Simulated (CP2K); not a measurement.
# HF/3-21G run of CH3I (methyl iodide)

Aim: the vertical singlet–triplet gap of CH3I (methyl iodide) at HF/3-21G, from 2 runs. 

Program for the calculation: CP2K 2026.2.

2 further runs of the same task are left out: 2 set aside as unsound or not needed.

**What was measured.**

From NIST CCCBDB, for the gas: dipole moment 1.62 D.

How close the calculation comes is told below.

## (1) The system as given

CH3I has 5 atoms, charge 0, and is taken as a singlet. SMILES: `CI`. The coordinates come from a PBE0-D4/def2-TZVP relaxation.

Bond lengths: C1–I2 2.129 Å, C1–H3 1.086 Å, C1–H4 1.086 Å, C1–H5 1.086 Å. Angles: I2–C1–H3 107.7°, I2–C1–H4 107.7°, I2–C1–H5 107.7°, H3–C1–H4 111.2°, H3–C1–H5 111.2°, H4–C1–H5 111.2°.

## (2) A single-point energy at HF/3-21G

molecule.inp reads:

```
&global
  project molecule
  run_type ENERGY
  print_level MEDIUM
&end global
&force_eval
  method Quickstep
  &dft
    basis_set_file_name ./3_21g.basis
    potential_file_name POTENTIAL
    &qs
      method GAPW
      eps_default 1.0E-10
    &end qs
    &mgrid
      cutoff 280
      rel_cutoff 50
      ngrids 4
    &end mgrid
    &poisson
      periodic NONE
      poisson_solver WAVELET
    &end poisson
    &scf
      scf_guess ATOMIC
      eps_scf 1.0E-06
      max_scf 30
      &ot
        minimizer DIIS
        preconditioner FULL_ALL
      &end ot
      &outer_scf
        eps_scf 1.0E-06
        max_scf 10
      &end outer_scf
    &end scf
    &xc
      &xc_functional NONE
      &end xc_functional
      &hf
        fraction 1
        &screening
          eps_schwarz 1.0E-10
        &end screening
        &memory
          max_memory 1050
        &end memory
      &end hf
    &end xc
    &print
      &moments
        periodic F
        reference COM
        max_moment 1
      &end moments
      &mo_cubes
        nlumo 5
        nhomo -1
        write_cube F
      &end mo_cubes
      &lowdin ON
      &end lowdin
      &hirshfeld OFF
      &end hirshfeld
      &mo_molden ON
        ndigits 8
        nlumo 5
      &end mo_molden
    &end print
  &end dft
  &subsys
    &cell
      abc 12.4 12.4 12.4
      periodic NONE
    &end cell
    &coord
      C      6.273765     5.803000     6.427085
      I      6.685925     7.323860     4.995445
      H      7.078515     5.076140     6.377345
      H      6.229635     6.273150     7.404555
      H      5.321485     5.352510     6.165095
    &end coord
    &kind C
      basis_set 3-21G
      potential ALL
      lebedev_grid 194
      radial_grid 100
    &end kind
    &kind I
      basis_set 3-21G
      potential ALL
      lebedev_grid 194
      radial_grid 100
    &end kind
    &kind H
      basis_set 3-21G
      potential ALL
      lebedev_grid 194
      radial_grid 100
    &end kind
  &end subsys
&end force_eval
```

Command:

```sh
$ OMP_NUM_THREADS=1 cp2k.psmp molecule.inp > molecule.out
```

Log:

```text
CP2K| version string:                                       CP2K version 2026.2
[...]
 GLOBAL| Method name                                                        CP2K
[...]
 GLOBAL| Run type                                                         ENERGY
[...]
 DFT| Spin restricted Kohn-Sham (RKS) calculation                            RKS
 DFT| Multiplicity                                                             1
[...]
 DFT| Charge                                                                   0
[...]
 QS| Method:                                                                GAPW
[...]
 QS| Density cutoff [a.u.]:                                                140.0
[...]
 QS| Relative density cutoff [a.u.]:                                        25.0
[...]
                             - Atoms:                                          5
[...]
                             - Spherical basis functions:                     46
[...]
 Number of electrons:                                                         62
[...]
     1 OT DIIS     0.15E+00    2.6     1.06709823     -6757.0137668040 -6.76E+03
[...]
    10 OT DIIS     0.15E+00    0.7     0.00000030     -6926.7009912390 -2.02E-08
  *** SCF run converged in    10 steps ***
[...]
  Overlap energy of the core charge distribution:               0.00000295632441
  Self energy of the core charge distribution:              -1618.15270868130710
  Core Hamiltonian energy:                                  -6009.89180396780012
  Hartree energy:                                             371.11968840184323
  Exchange-correlation energy:                                  0.00000000000000
  Hartree-Fock Exchange energy:                              -180.00571791823168
[...]
                     Mulliken Population Analysis
 #  Atom  Element  Kind  Atomic population                           Net charge
       1     C        1          6.931703                             -0.931703
       2     I        2         52.855212                              0.144788
       3     H        3          0.737695                              0.262305
       4     H        3          0.737696                              0.262304
       5     H        3          0.737693                              0.262307
 # Total charge                             62.000000                 -0.000000
[...]
  Dipole moment [Debye]
    X= -0.3568644E+00 Y= -0.1316852E+01 Z=  0.1239623E+01  Total=      1.8433979
[...]
 HOMO - LUMO gap [eV] :   13.008963
 ENERGY| Total FORCE_EVAL ( QS ) energy [hartree]          -6926.700991238988536
[...]
```

Wall time 32 s (1 thread of Arm Neoverse V2, shared host); peak memory 0.75 GiB.

## (3) The triplet at the same level

mol.inp reads:

```
&GLOBAL
    PROJECT mol
    RUN_TYPE ENERGY
    PRINT_LEVEL MEDIUM
&END GLOBAL

&FORCE_EVAL
    METHOD QS
    &DFT
        BASIS_SET_FILE_NAME ./3_21g.basis
        POTENTIAL_FILE_NAME POTENTIAL
        CHARGE 0
        MULTIPLICITY 3
        UKS T
        &QS
            METHOD GAPW
            EPS_DEFAULT 1.0E-10
        &END QS
        &MGRID
            CUTOFF 280
            REL_CUTOFF 50
            NGRIDS 4
        &END MGRID
        &POISSON
            PERIODIC NONE
            POISSON_SOLVER WAVELET
        &END POISSON
        &SCF
            SCF_GUESS ATOMIC
            EPS_SCF 1.0E-06
            MAX_SCF 40
            &OT ON
                MINIMIZER CG
                PRECONDITIONER FULL_ALL
            &END OT
            &OUTER_SCF
                EPS_SCF 1.0E-06
                MAX_SCF 5
            &END OUTER_SCF
        &END SCF
        &XC
            &XC_FUNCTIONAL NONE
            &END XC_FUNCTIONAL
            &HF
                FRACTION 1
                &SCREENING
                    EPS_SCHWARZ 1.0E-10
                    SCREEN_ON_INITIAL_P F
                &END SCREENING
                &INTERACTION_POTENTIAL
                    POTENTIAL_TYPE COULOMB
                &END INTERACTION_POTENTIAL
                &MEMORY
                    MAX_MEMORY 1050
                &END MEMORY
            &END HF
        &END XC
        &PRINT
            &MOMENTS
                PERIODIC F
                REFERENCE COM
                MAX_MOMENT 1
            &END MOMENTS
            &MO_CUBES
                NLUMO 5
                NHOMO -1
                WRITE_CUBE F
            &END MO_CUBES
            &LOWDIN ON
            &END LOWDIN
            &HIRSHFELD OFF
            &END HIRSHFELD
        &END PRINT
    &END DFT
    &SUBSYS
        &CELL
            ABC [angstrom] 12.4 12.4 12.4
            PERIODIC NONE
        &END CELL
        &COORD
            C     -0.044100    -0.162730     0.153180
            I      0.368060     1.358130    -1.278460
            H      0.760650    -0.889590     0.103440
            H     -0.088230     0.307420     1.130650
            H     -0.996380    -0.613220    -0.108810
        &END COORD
        &TOPOLOGY
            &CENTER_COORDINATES
            &END CENTER_COORDINATES
        &END TOPOLOGY
        &KIND C
            BASIS_SET 3-21G
            POTENTIAL ALL
            LEBEDEV_GRID 194
            RADIAL_GRID 100
        &END KIND
        &KIND I
            BASIS_SET 3-21G
            POTENTIAL ALL
            LEBEDEV_GRID 194
            RADIAL_GRID 100
        &END KIND
        &KIND H
            BASIS_SET 3-21G
            POTENTIAL ALL
            LEBEDEV_GRID 194
            RADIAL_GRID 100
        &END KIND
    &END SUBSYS
&END FORCE_EVAL
```

Command:

```sh
$ OMP_NUM_THREADS=1 cp2k.psmp mol.inp > mol.out
```

Log:

```text
CP2K| version string:                                       CP2K version 2026.2
[...]
 GLOBAL| Method name                                                        CP2K
[...]
 GLOBAL| Run type                                                         ENERGY
[...]
 DFT| Spin unrestricted (spin-polarized) Kohn-Sham calculation               UKS
 DFT| Multiplicity                                                             3
[...]
 DFT| Charge                                                                   0
[...]
 QS| Method:                                                                GAPW
[...]
 QS| Density cutoff [a.u.]:                                                140.0
[...]
 QS| Relative density cutoff [a.u.]:                                        25.0
[...]
                             - Atoms:                                          5
[...]
                             - Spherical basis functions:                     46
[...]
 Number of electrons:                                                         32
[...]
     1 OT CG       0.15E+00    2.6     0.62456665     -6678.2590474725 -6.68E+03
[...]
    27 OT CG       0.24E+00    0.9     0.00000057     -6926.5319403739 -1.09E-07
  *** SCF run converged in    27 steps ***
[...]
  Overlap energy of the core charge distribution:               0.00000295632441
  Self energy of the core charge distribution:              -1618.15270868130710
  Core Hamiltonian energy:                                  -6009.59189411462012
  Hartree energy:                                             371.00483453450437
  Exchange-correlation energy:                                  0.00000000000000
  Hartree-Fock Exchange energy:                              -180.06178775851339
[...]
                     Mulliken Population Analysis
 #  Atom  Element  Kind  Atomic population (alpha,beta) Net charge  Spin moment
       1     C        1         3.839859     3.108938    -0.948796     0.730921
       2     I        2        27.034500    25.645582     0.319918     1.388918
       3     H        3         0.369903     0.421308     0.208789    -0.051404
       4     H        3         0.374892     0.415516     0.209592    -0.040623
       5     H        3         0.380845     0.408657     0.210498    -0.027811
 # Total charge and spin       32.000000    30.000000    -0.000000     2.000000
[...]
  Dipole moment [Debye]
    X=  0.3118495E-02 Y=  0.8482148E-01 Z= -0.8037129E-01  Total=      0.1168929
[...]
 HOMO - LUMO gap [eV] :    8.442966
 ENERGY| Total FORCE_EVAL ( QS ) energy [hartree]          -6926.531940373909492
[...]
```

It took 1.9 min on 1 thread of Arm Neoverse V2, shared host; peak memory 0.8 GiB.

## (4) What came out

At HF/3-21G:

| quantity | value |
| --- | --- |
| singlet: total energy | -6926.70099 Eh |
| singlet: dipole moment | 1.84 D |
| singlet: HOMO energy | -9.66 eV |
| singlet: LUMO energy | 3.35 eV |
| singlet: HOMO–LUMO gap | 13.01 eV |
| triplet: total energy | -6926.53194 Eh |
| triplet: dipole moment | 0.12 D |
| triplet: HOMO energy (highest over α and β) | -5.17 eV |
| triplet: LUMO energy (lowest over α and β) | -1.37 eV |
| triplet: ⟨S²⟩ | 2.008 |
| vertical energy of the triplet above the singlet | 4.600 eV |

In words: At this shape the triplet lies 4.60 eV (444 kJ/mol) above the singlet. Relativity is left out (singlet) although the molecule holds a heavy atom. At HF/3-21G: The measured dipole moment is 1.62 D (NIST CCCBDB); the computed value is 0.22 D (14 %) too high. Relativity is left out (triplet) although the molecule holds a heavy atom.
